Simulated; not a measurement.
# SnO2: rattled cells

Aim: for SnO2, compute energies and forces of randomly disturbed cells.

Method: DFT LDA, scalar-relativistic, plane waves, PAW.

### 1 The structure to begin with

The structure is orthorhombic, space group Pnnm (No. 58). The conventional cell has a = 4.788 Å, b = 4.867 Å, c = 3.241 Å, α = 90.00°, β = 90.00°, γ = 90.00°. Around Sn (site symmetry 2/m) lie 6 O at 2.09 to 2.10 Å. O (site symmetry m) is surrounded by 3 Sn at 2.09 to 2.10 Å.

Structure file:

```xyz
6
Lattice="4.7880 0.0000 0.0000 0.0000 4.8666 0.0000 0.0000 0.0000 3.2409" Properties=species:S:1:pos:R:3 pbc="T T T"
Sn    2.3940    2.4333    1.6204
Sn    0.0000    0.0000    0.0000
O     1.3974    1.5624    0.0000
O     3.7914    0.8709    1.6204
O     0.9966    3.9957    1.6204
O     3.3906    3.3042    0.0000
```

It goes back to an entry of the Materials Project, which need not be the stable form.

The cell is taken as given, not relaxed at this level.

### 2 Zero of energy

The reference gives a free energy of -13980.1857 eV, pressure -11.22 GPa, largest force 0.170 eV/Å and gap on the mesh 0.68 eV. It was computed beforehand with the settings of the runs below.

### 3 Setting up rattled cells

All atoms are moved at random with no net shift, in some cells together with a random strain.

### 4 Point rms move = 0.412 Å

Contents of input.yaml:

```yaml
crystal:
  lattice:
    - [4.9014608197, -0.1405000277, -0.1686541279]
    - [-0.1428058343, 4.7895885196, 0.1695389341]
    - [-0.1141583896, 0.1129043737, 3.1440032979]
  atoms:
    - { symbol: Sn, position: [0.5076486671, 0.3972897828, 0.4549033782] }
    - { symbol: Sn, position: [0.0735330637, -0.0064766142, -0.0434948727] }
    - { symbol: O, position: [0.2562955065, 0.3456837723, 0.0519992474] }
    - { symbol: O, position: [0.7176894333, 0.2153747701, 0.4313112315] }
    - { symbol: O, position: [0.2252884796, 0.9119326511, 0.5803915723] }
    - { symbol: O, position: [0.7195448499, 0.6361956379, 0.0248894434] }
basis:
  ecutwfc: 420
kpoints:
  mp_grid: { grid: [6, 6, 8] }
hamiltonian:
  xc: lda
scf:
  occupations: { method: gaussian, width: 0.05 }
output:
  forces: true
  stress: true
  eigenvalues: true
```

The run is started by

```
dft run input.yaml --threads 2 --pin off --max-ram 5120MiB --backend cpu --events-out ev --progress --plain --runs-dir out
```

Log, shortened:

```text
Warning: RAYON_NUM_THREADS=2 ignored (pool sized by the plan → 2); use --threads N
[...]
Pseudopotentials: kind: paw
Pseudopotential: Sn, paw, valence charge 14, recommended cutoff 420 eV (normal), Sn.paw
Pseudopotential: O, paw, valence charge 6, recommended cutoff 420 eV (normal), O.paw
Functional definition: SPW92
[...]
Crystal: 6 atoms, lattice volume = 73.565 Å³
Basis set: ecut = 420 eV, 1433 PW (Γ)
Bands: 32, of which v1, the nominal top of the filled ones, is band 26 counted from 1 (25 counted from 0)
Symmetry: 1 space group operations
Space group: P1 (ITA 1), of the structure as read, at distance tolerance 4.2e-5 Å
k-points: 148 of 288 (time reversal used)
[...]
SCF converged after 8 iterations
Free energy (F): -13962.365916 eV
[...]
E sigma→0 (E₀):  -13962.365916 eV
Entropy (-TS):   -0.000001 eV (-0.000 meV/atom)
Fermi energy:    9.640275 eV
[...]
--- Forces (eV/Å), atoms counted from 1 ---
  atom   1  Sn   -30.52347941    36.56547592    12.91077331
  atom   2  Sn   -18.89451832     4.22172611    21.07696938
  atom   3  O     -5.87298250     1.10268618    -6.98029966
  atom   4  O     41.20709337   -36.23120211    -3.40118873
  atom   5  O     13.30967759    -8.40156943   -21.62928025
  atom   6  O      0.77428765     2.74296659    -1.97690374
[...]
--- Stress (GPa, compression-positive) ---
      123.589801     -85.685435     -32.446244
      -85.685447      83.853399      27.534369
      -32.446246      27.534371      77.775321
  P = ⅓ Tr σ = 95.0728 GPa (950.728 kbar)
--- Band table (eV; the first three rows and the last of 148) ---
[...]
```

Run time: 12 s. Hardware: 2 threads of AMD EPYC 7R13 (Zen 3), shared host; peak memory 0.55 GiB.

### 5 rms move = 0.088 Å

Contents of input.yaml:

```yaml
crystal:
  lattice:
    - [4.667737617, -0.0050148123, -0.1559359503]
    - [-0.0050971126, 4.9584494249, 0.2075929494]
    - [-0.1055497259, 0.1382464273, 3.1647435748]
  atoms:
    - { symbol: Sn, position: [0.5247685378, 0.4780798053, 0.4973294997] }
    - { symbol: Sn, position: [0.0027550368, 0.0008303933, -0.0021130203] }
    - { symbol: O, position: [0.2835464446, 0.3131071964, -0.0063441664] }
    - { symbol: O, position: [0.7922080795, 0.1891142101, 0.5159291168] }
    - { symbol: O, position: [0.1955039769, 0.8317583231, 0.4859685047] }
    - { symbol: O, position: [0.7012179243, 0.6871100718, 0.0092300655] }
basis:
  ecutwfc: 420
kpoints:
  mp_grid: { grid: [6, 6, 8] }
hamiltonian:
  xc: lda
scf:
  occupations: { method: gaussian, width: 0.05 }
output:
  forces: true
  stress: true
  eigenvalues: true
```

The run is started by

```
dft run input.yaml --threads 2 --pin off --max-ram 5120MiB --backend cpu --events-out ev --progress --plain --runs-dir out
```

Log, shortened:

```text
Warning: RAYON_NUM_THREADS=2 ignored (pool sized by the plan → 2); use --threads N
[...]
[... 4 set-up lines as earlier in the session ...]
[...]
Crystal: 6 atoms, lattice volume = 73.032 Å³
Basis set: ecut = 420 eV, 1429 PW (Γ)
[...]
  atom   3  O      1.16924060     1.03379263    -0.06061211
  atom   4  O      0.70844888    -1.09714100    -1.26702250
  atom   5  O      1.35958677    -1.55842531     2.32210882
  atom   6  O     -0.18278847    -0.27512179    -0.65871832
[...]
--- Stress (GPa, compression-positive) ---
        2.913515      -6.129257       9.250417
       -6.129258       0.731937     -11.402632
        9.250417     -11.402632       3.788053
  P = ⅓ Tr σ = 2.4778 GPa (24.778 kbar)
--- Band table (eV; the first three rows and the last of 148) ---
[...]
```

Run time: 12 s. Hardware: 2 threads of AMD EPYC 7R13 (Zen 3), shared host; peak memory 0.54 GiB.

### 6 Variant: n_extra_bands 2, dr2_threshold 1.0e-08, lower_state_search standard

input.yaml, as its differences from that of step 5:

```diff
@@ -20,5 +20,8 @@
   occupations: { method: gaussian, width: 0.05 }
+  n_extra_bands: 2
+  convergence: { dr2_threshold: 1.0e-08 }
+  lower_state_search: standard
 output:
   forces: true
+  eigenvalues: true
   stress: true
-  eigenvalues: true
```

The run is started by

```
dft run input.yaml --threads 2 --pin off --max-ram 5120MiB --backend cpu --events-out ev --progress --plain --runs-dir out
```

Log, shortened:

```text
Warning: output.stress: scf.convergence.dr2_threshold = 1e-8 eV is looser than the 6e-10 eV advised for a printed stress (1e-10 eV for each atom of the cell: 6). What an SCF threshold leaves in a stress goes as its square root, and in the free energy as the threshold itself, and one [...]
Warning: RAYON_NUM_THREADS=2 ignored (pool sized by the plan → 2); use --threads N
scf.n_extra_bands = 2 over 26 filled bands (N_el = 52.0): the run solves 28 bands
[...]
[... 2 set-up lines as earlier in the session ...]
[...]
--- Forces (eV/Å), atoms counted from 1 ---
  atom   1  Sn    -2.92053187     2.38363615     0.61407175
  atom   2  Sn    -0.13391128    -0.48672767    -0.94983138
  atom   3  O      1.16927206     1.03378101    -0.06061580
  atom   4  O      0.70846356    -1.09713497    -1.26697174
  atom   5  O      1.35952491    -1.55837494     2.32207325
  atom   6  O     -0.18282162    -0.27515732    -0.65871136
[...]
--- Stress (GPa, compression-positive) ---
        2.912776      -6.129334       9.250319
       -6.129333       0.731132     -11.402511
        9.250320     -11.402511       3.786968
  P = ⅓ Tr σ = 2.4770 GPa (24.770 kbar)
--- Band table (eV; the first three rows and the last of 148) ---
[... band rows left out ...]
[...]
```

Run time: 10 s. Hardware: 2 threads of AMD EPYC 7R13 (Zen 3), shared host; peak memory 0.51 GiB.

```tsv
run	ending	energy change	pressure (GPa)	gap (eV)	force (eV/Å)	cycles	time
step 5	converged	0	2.5	1.08	3.82	7	12 s
variant	converged	0.0 meV/atom	2.5	1.08	3.82	8	10 s
```

The changed input (band count, convergence setting and search for lower states) leaves the energy the same to the digits printed. Cost: 8 SCF cycles against 7.

### 7 rms move = 0.417 Å

Contents of input.yaml:

```yaml
crystal:
  lattice:
    - [4.8181089871, -0.1402482616, -0.0920620434]
    - [-0.1425499363, 4.9426287952, -0.0946189736]
    - [-0.0623148377, -0.0630114611, 3.312659352]
  atoms:
    - { symbol: Sn, position: [0.4591907795, 0.5566740705, 0.5181975704] }
    - { symbol: Sn, position: [-0.0161515251, -0.0628172634, -0.0745526243] }
    - { symbol: O, position: [0.216791279, 0.3278639411, -0.1330246215] }
    - { symbol: O, position: [0.8873810531, 0.1819930612, 0.5647142318] }
    - { symbol: O, position: [0.2124915853, 0.8444323493, 0.6169621161] }
    - { symbol: O, position: [0.7402968282, 0.6518538414, 0.0077033275] }
basis:
  ecutwfc: 420
kpoints:
  mp_grid: { grid: [6, 6, 8] }
hamiltonian:
  xc: lda
scf:
  occupations: { method: gaussian, width: 0.05 }
output:
  forces: true
  stress: true
  eigenvalues: true
```

The run is started by

```
dft run input.yaml --threads 2 --pin off --max-ram 5120MiB --backend cpu --events-out ev --progress --plain --runs-dir out
```

Log, shortened:

```text
[...]
SCF converged after 9 iterations
Free energy (F): -13971.744536 eV
[...]
E sigma→0 (E₀):  -13971.744423 eV
Entropy (-TS):   -0.000227 eV (-0.038 meV/atom)
Fermi energy:    9.278118 eV
[...]
--- Forces (eV/Å), atoms counted from 1 ---
  atom   1  Sn     0.77254866    -3.53959147    -1.13583470
  atom   2  Sn    -7.97812619     7.75102428    15.01524174
  atom   3  O      2.88229124     2.03657479     3.10846049
  atom   4  O     -4.80690865     2.45481156    -6.07583931
  atom   5  O     12.98617473    -5.79852664   -12.10540909
  atom   6  O     -3.85601531    -2.90424332     1.19338374
[...]
--- Stress (GPa, compression-positive) ---
       46.084609      -9.347353     -21.065226
       -9.347356      28.994475      -0.974198
      -21.065229      -0.974200      22.550087
  P = ⅓ Tr σ = 32.5431 GPa (325.431 kbar)
--- Band table (eV; the first three rows and the last of 148) ---
[...]
```

It took 13 s on 2 threads of AMD EPYC 7R13 (Zen 3), shared host; peak memory 0.56 GiB.

### 8 Point rms move = 0.075 Å

Contents of input.yaml:

```yaml
crystal:
  lattice:
    - [4.5861539442, -0.0406030289, -0.0728193819]
    - [-0.0412693827, 4.7809989591, 0.0210461376]
    - [-0.0492898897, 0.0140156655, 3.2215629576]
  atoms:
    - { symbol: Sn, position: [0.4968735084, 0.5051864368, 0.5063232154] }
    - { symbol: Sn, position: [0.0074642322, -0.0045538026, 0.0181207932] }
    - { symbol: O, position: [0.2840570683, 0.3248580561, 0.0009398846] }
    - { symbol: O, position: [0.7935209599, 0.1728060695, 0.5048672042] }
    - { symbol: O, position: [0.2132608152, 0.8310783085, 0.4583997132] }
    - { symbol: O, position: [0.704823416, 0.6706249318, 0.0113491894] }
basis:
  ecutwfc: 420
kpoints:
  mp_grid: { grid: [6, 6, 8] }
hamiltonian:
  xc: lda
scf:
  occupations: { method: gaussian, width: 0.05 }
output:
  forces: true
  stress: true
  eigenvalues: true
  write_density: true
  write_potential: true
  elf: true
  volumetric_format: npy
```

The run is started by

```
dft run input.yaml --threads 2 --pin off --max-ram 5120MiB --backend cpu --events-out ev --progress --plain --runs-dir out
```

Log:

```text
Warning: RAYON_NUM_THREADS=2 ignored (pool sized by the plan → 2); use --threads N
Engine: dft, x86_64-unknown-linux-gnu
[... 4 set-up lines as earlier in the session ...]
  exchange = slater_x
  correlation = pw_c
Crystal: 6 atoms, lattice volume = 70.613 Å³
Basis set: ecut = 420 eV, 1383 PW (Γ)
Bands: 32, of which v1, the nominal top of the filled ones, is band 26 counted from 1 (25 counted from 0)
[... 1 set-up line as earlier in the session ...]
Space group: P1 (ITA 1), of the structure as read, at distance tolerance 4.1e-5 Å
k-points: 148 of 288 (time reversal used)
Non-local potential: Sn, projectors of the file, l = 0: 2, l = 1: 2, l = 2: 2, l = 3: 2
Non-local potential: O, projectors of the file, l = 0: 2, l = 1: 2, l = 2: 1
PAW form: soft (Blöchl's): semilocal exchange-correlation on the pseudo side does not see the compensation charge
PAW frozen core: Sn, regenerated for the run's functional, and the local potential with it (the file was generated under x = pbe(κ = 0.804, μ = 0.2195149727645171), c = pbe(β = 0.06672455060314922))
PAW frozen core: O, regenerated for the run's functional, and the local potential with it (the file was generated under x = pbe(κ = 0.804, μ = 0.2195149727645171), c = pbe(β = 0.06672455060314922))
PAW one-centre angular grid: Sn, 590 points (default); XC on 64 Gauss nodes
PAW one-centre angular grid: O, 110 points (default); XC on 64 Gauss nodes
Initial density: superposition of atomic densities (neutral atoms: chi_scale 0, normalization atom), corrected by the library's trained network
Initial wavefunctions: pseudopotential atomic-orbital guess
Functional: x = slater, c = lda
SCF iter   1: F=—  HF=-13979.942938 eV  |F-HF|=—  |Δ(HF+E_count)|=         —  Δρ=1.87e-2  dr2=2.05e-1  ethr=1.77e-3  ⟨swp⟩=6.2  Hψ=21104  notcnv=0  defer=5
preconditioner: auto → Resta (q_TF=auto, 2.593 Å⁻¹)  ε∞=3.7  [insulator: Δε(μ)=1.194 eV  Ē_g=19.368 eV  σ=0.050 eV  W_gap=1.00  n_scr=18 (ndim 8)  ℏωp=31.9 eV  f_vac=0.021  D(μ)=0.00/eV (n_scr^D=0)  ε∞_Penn≈3.7]
SCF iter   2: F=—  HF=-13979.883615 eV  |F-HF|=—  |Δ(HF+E_count)|=   5.93e-2  Δρ=4.93e-3  dr2=6.94e-3  ethr=3.94e-4  ⟨swp⟩=2.4  Hψ=8329  notcnv=0  defer=256
SCF iter   3: F=—  HF=-13979.881258 eV  |F-HF|=—  |Δ(HF+E_count)|=   2.36e-3  Δρ=2.11e-3  dr2=1.68e-3  ethr=1.34e-5  ⟨swp⟩=2.6  Hψ=7981  notcnv=0  defer=256
SCF iter   4: F=—  HF=-13979.880724 eV  |F-HF|=—  |Δ(HF+E_count)|=   5.34e-4  Δρ=4.41e-4  dr2=1.01e-4  ethr=3.23e-6  ⟨swp⟩=2.0  Hψ=8313  notcnv=0  defer=256
SCF iter   5: F=—  HF=-13979.880720 eV  |F-HF|=—  |Δ(HF+E_count)|=   4.88e-6  Δρ=2.53e-4  dr2=3.58e-5  ethr=1.95e-7  ⟨swp⟩=2.0  Hψ=6386  notcnv=0  defer=256
SCF iter   6: F=—  HF=-13979.880714 eV  |F-HF|=—  |Δ(HF+E_count)|=   5.73e-6  Δρ=6.26e-5  dr2=2.22e-6  ethr=6.89e-8  ⟨swp⟩=2.0  Hψ=5953  notcnv=0  defer=256
SCF iter   7: F=—  HF=-13979.880714 eV  |F-HF|=—  |Δ(HF+E_count)|=   5.16e-7  Δρ=3.24e-5  dr2=6.04e-7  ethr=4.26e-9  ⟨swp⟩=2.0  Hψ=6276  notcnv=0  defer=256
SCF iter   8: F=-13979.880714 eV  HF=-13979.880714 eV  |F-HF|=1.60e-8  |Δ(HF+E_count)|=   1.22e-7  Δρ=8.33e-6  dr2=3.39e-8  ethr=1.92e-10  ⟨swp⟩=13.0  Hψ=37797  notcnv=0
SCF 1 converged in 8 iterations: F = -13979.880714 eV  dr2 = 3.39e-8
SCF converged after 8 iterations
Free energy (F): -13979.880714 eV
Harris-Foulkes:  -13979.880714 eV  (|F-HF|=1.60e-8)
Internal energy: -13979.880714 eV  (E = F + TS)
E sigma→0 (E₀):  -13979.880714 eV
Fermi energy:    9.947664 eV
--- Per-component energies (eV) ---
  E_band       = -120.356321
  E_kinetic    = 1083.260074
  E_local      = -2832.108145  (includes V_loc(G=0)·N_el)
  E_nonlocal   = 151.424594
  E_hartree    = 1468.507427
  E_xc         = -1042.602178
  E_vxc        = -565.153022  (∫ρ·V_xc dr)
  E_paw        = -8602.847190  (= ΣΔE_a)
  E_vpaw       = -894.813215  (= ΣTr[D̂ρ^β])
  E_aug_tail   = 0.010050  (compensation charges beyond the density's cutoff)
  E_ewald      = -4206.762829
  E_core_change = 1.237482  (= ΣΔE_core)
  E_smearing   = -0.000000  (= −TS)
  E_closure    = 0.000000  (closes the sum)
  Σ components = -13979.880714   (vs F -13979.880714, Δ=0.00e0)
--- Forces (eV/Å), atoms counted from 1 ---
  atom   1  Sn     0.17499881    -0.99241615    -0.08198214
  atom   2  Sn    -2.20934033     1.39672258    -3.03780605
  atom   3  O      0.28121135     0.30538098    -0.18809567
  atom   4  O     -0.32604451     0.28695068     0.23289110
  atom   5  O      1.50820226    -1.62359266     3.37998785
  atom   6  O      0.57096793     0.62695308    -0.30498736
  max |Σ_I F_I| component: 7.73e-6 eV/Å
--- Stress (GPa, compression-positive) ---
        5.999194       1.985332       6.812934
        1.985331       2.429644      -3.982782
        6.812933      -3.982782       3.093509
  P = ⅓ Tr σ = 3.8408 GPa (38.408 kbar)
--- Band table (eV; the first three rows and the last of 148) ---
  k-point 0: bands = ["-11.7228", "-11.0193", "-10.6466", "-10.6343", "-10.5946", "-10.4632", "-10.4498", "-10.3531", "-10.3006", "-10.2459", "-9.3671", "-7.5021", "-7.2220", "-5.6132", "1.2595", "4.8950", "5.1903", "5.6152", "6.1989", "7.1366", "7.3905", "8.0095", "8.1922", "8.5361", "8.6903", "9.2761", "10.6192", "14.9390", "15.2971", "15.6291", "19.5912", "20.0011"]
  k-point 1: bands = ["-11.6570", "-10.9898", "-10.7908", "-10.6759", "-10.5739", "-10.4609", "-10.4533", "-10.3721", "-10.3021", "-10.2629", "-9.3062", "-7.2549", "-7.0025", "-5.7284", "1.2050", "4.9486", "5.2007", "5.6388", "6.2445", "6.3184", "7.2241", "7.4340", "7.6580", "8.5636", "8.7111", "9.2048", "11.5378", "15.2982", "15.9276", "16.2471", "18.7594", "20.6147"]
  k-point 2: bands = ["-11.5144", "-11.1057", "-11.0578", "-10.6180", "-10.5400", "-10.4444", "-10.4260", "-10.4029", "-10.3167", "-10.2860", "-9.0581", "-6.7065", "-6.5648", "-6.0363", "1.1313", "4.4486", "4.9501", "5.6093", "5.8868", "6.3846", "6.5446", "6.6916", "6.9424", "8.4219", "8.5845", "8.9248", "13.1408", "15.8725", "17.3345", "17.5473", "18.2024", "20.5573"]
  k-point 147: bands = ["-11.5492", "-11.4527", "-10.9176", "-10.8340", "-10.4678", "-10.4168", "-10.3703", "-10.3642", "-10.2846", "-10.2557", "-7.6697", "-7.2937", "-6.0750", "-5.8356", "0.9889", "1.3430", "4.1389", "4.2292", "6.6408", "6.7551", "6.9841", "7.1615", "8.2022", "8.3085", "8.4877", "8.7902", "14.2086", "14.4501", "17.7410", "18.0464", "19.8062", "20.0363"]
```

It took 14 s on 2 threads of AMD EPYC 7R13 (Zen 3), shared host; peak memory 0.55 GiB.

Density in a lattice plane of the grid's cell (edges 4.59 and 4.78 Å, at 0.001 of the third edge), which holds Sn and O.

Ten even steps from ' ' (0.03 e/Å³) to '@' (16.56 e/Å³):
```
##**==::                                  ..--**
----::..                                    ..--
....                                          ..
                                  ..            
                              ..::::::..        
                            ..::--==--::..      
                            ..::--==--::..      
                              ..::--::..        
                                ......          
                                                
            ....                                
          ..::::::..                            
        ..::====--::..                          
        ..::--==--::..                          
        ....::::::..                            
            ....                                
....                                            
--::::..                                    ..::
##**==::                                  ..--++
@@%%++::..                                ..==##
```
Columns run along the first of these edges and rows up along the second, over one cell in 24 and 20 even steps from the bottom left corner. Atoms in the plane (fractional): Sn at (0.01, 1.00), O at (0.28, 0.32), O at (0.70, 0.67).

ELF in the same plane.

Ten even steps from ' ' (0.00) to '@' (0.85):
```
      ..::::....            ..........::::..    
    ..::::::....        ..::--======--::::::..  
::::::::::....        ..::++**##%%%%##++--::::::
::::::::....          ::==##@@@@@@@@@@%%**--::::
..........          ..--**%%@@@@@@%%%%@@@@##==::
....                ..--**@@@@%%**==**%%@@%%**--
..                  ..--**%%@@##++==**@@@@@@##--
          ........    ..==##%%%%####%%@@@@%%**--
      ..--======--::....::==##%%@@@@@@@@@@##==..
    ::++##%%%%%%##++--......--**##%%%%%%##++::  
  ::++%%@@@@@@@@@@%%**--......::==++++==--..    
..--##@@@@@@%%##%%%%%%**--..    ........        
..==##@@@@%%++==**%%@@%%++::                    
..--##@@@@%%++==**%%@@%%**--..                  
..::++%%@@@@%%%%@@@@@@%%++::              ......
::::::==##%%@@@@@@@@%%##==..          ......::::
::::::::--++##%%%%##**==::          ....::::::::
    ....::::--======--::            ....::::....
      ..::::::........            ....::::..    
        ::::....                  ....::::..    
```
Columns run along the first of these edges and rows up along the second, over one cell in 24 and 20 even steps from the bottom left corner. Atoms in the plane (fractional): Sn at (0.01, 1.00), O at (0.28, 0.32), O at (0.70, 0.67).

Both are smooth fields of the valence electrons: close to the nuclei they are not physical.

The highest ELF values outside the cores: 0.87 beside O, off the lines to its neighbours, 0.7 Å from O; 0.84 in the shell around O, 0.6 Å from O.

[end of part 1 of 2]
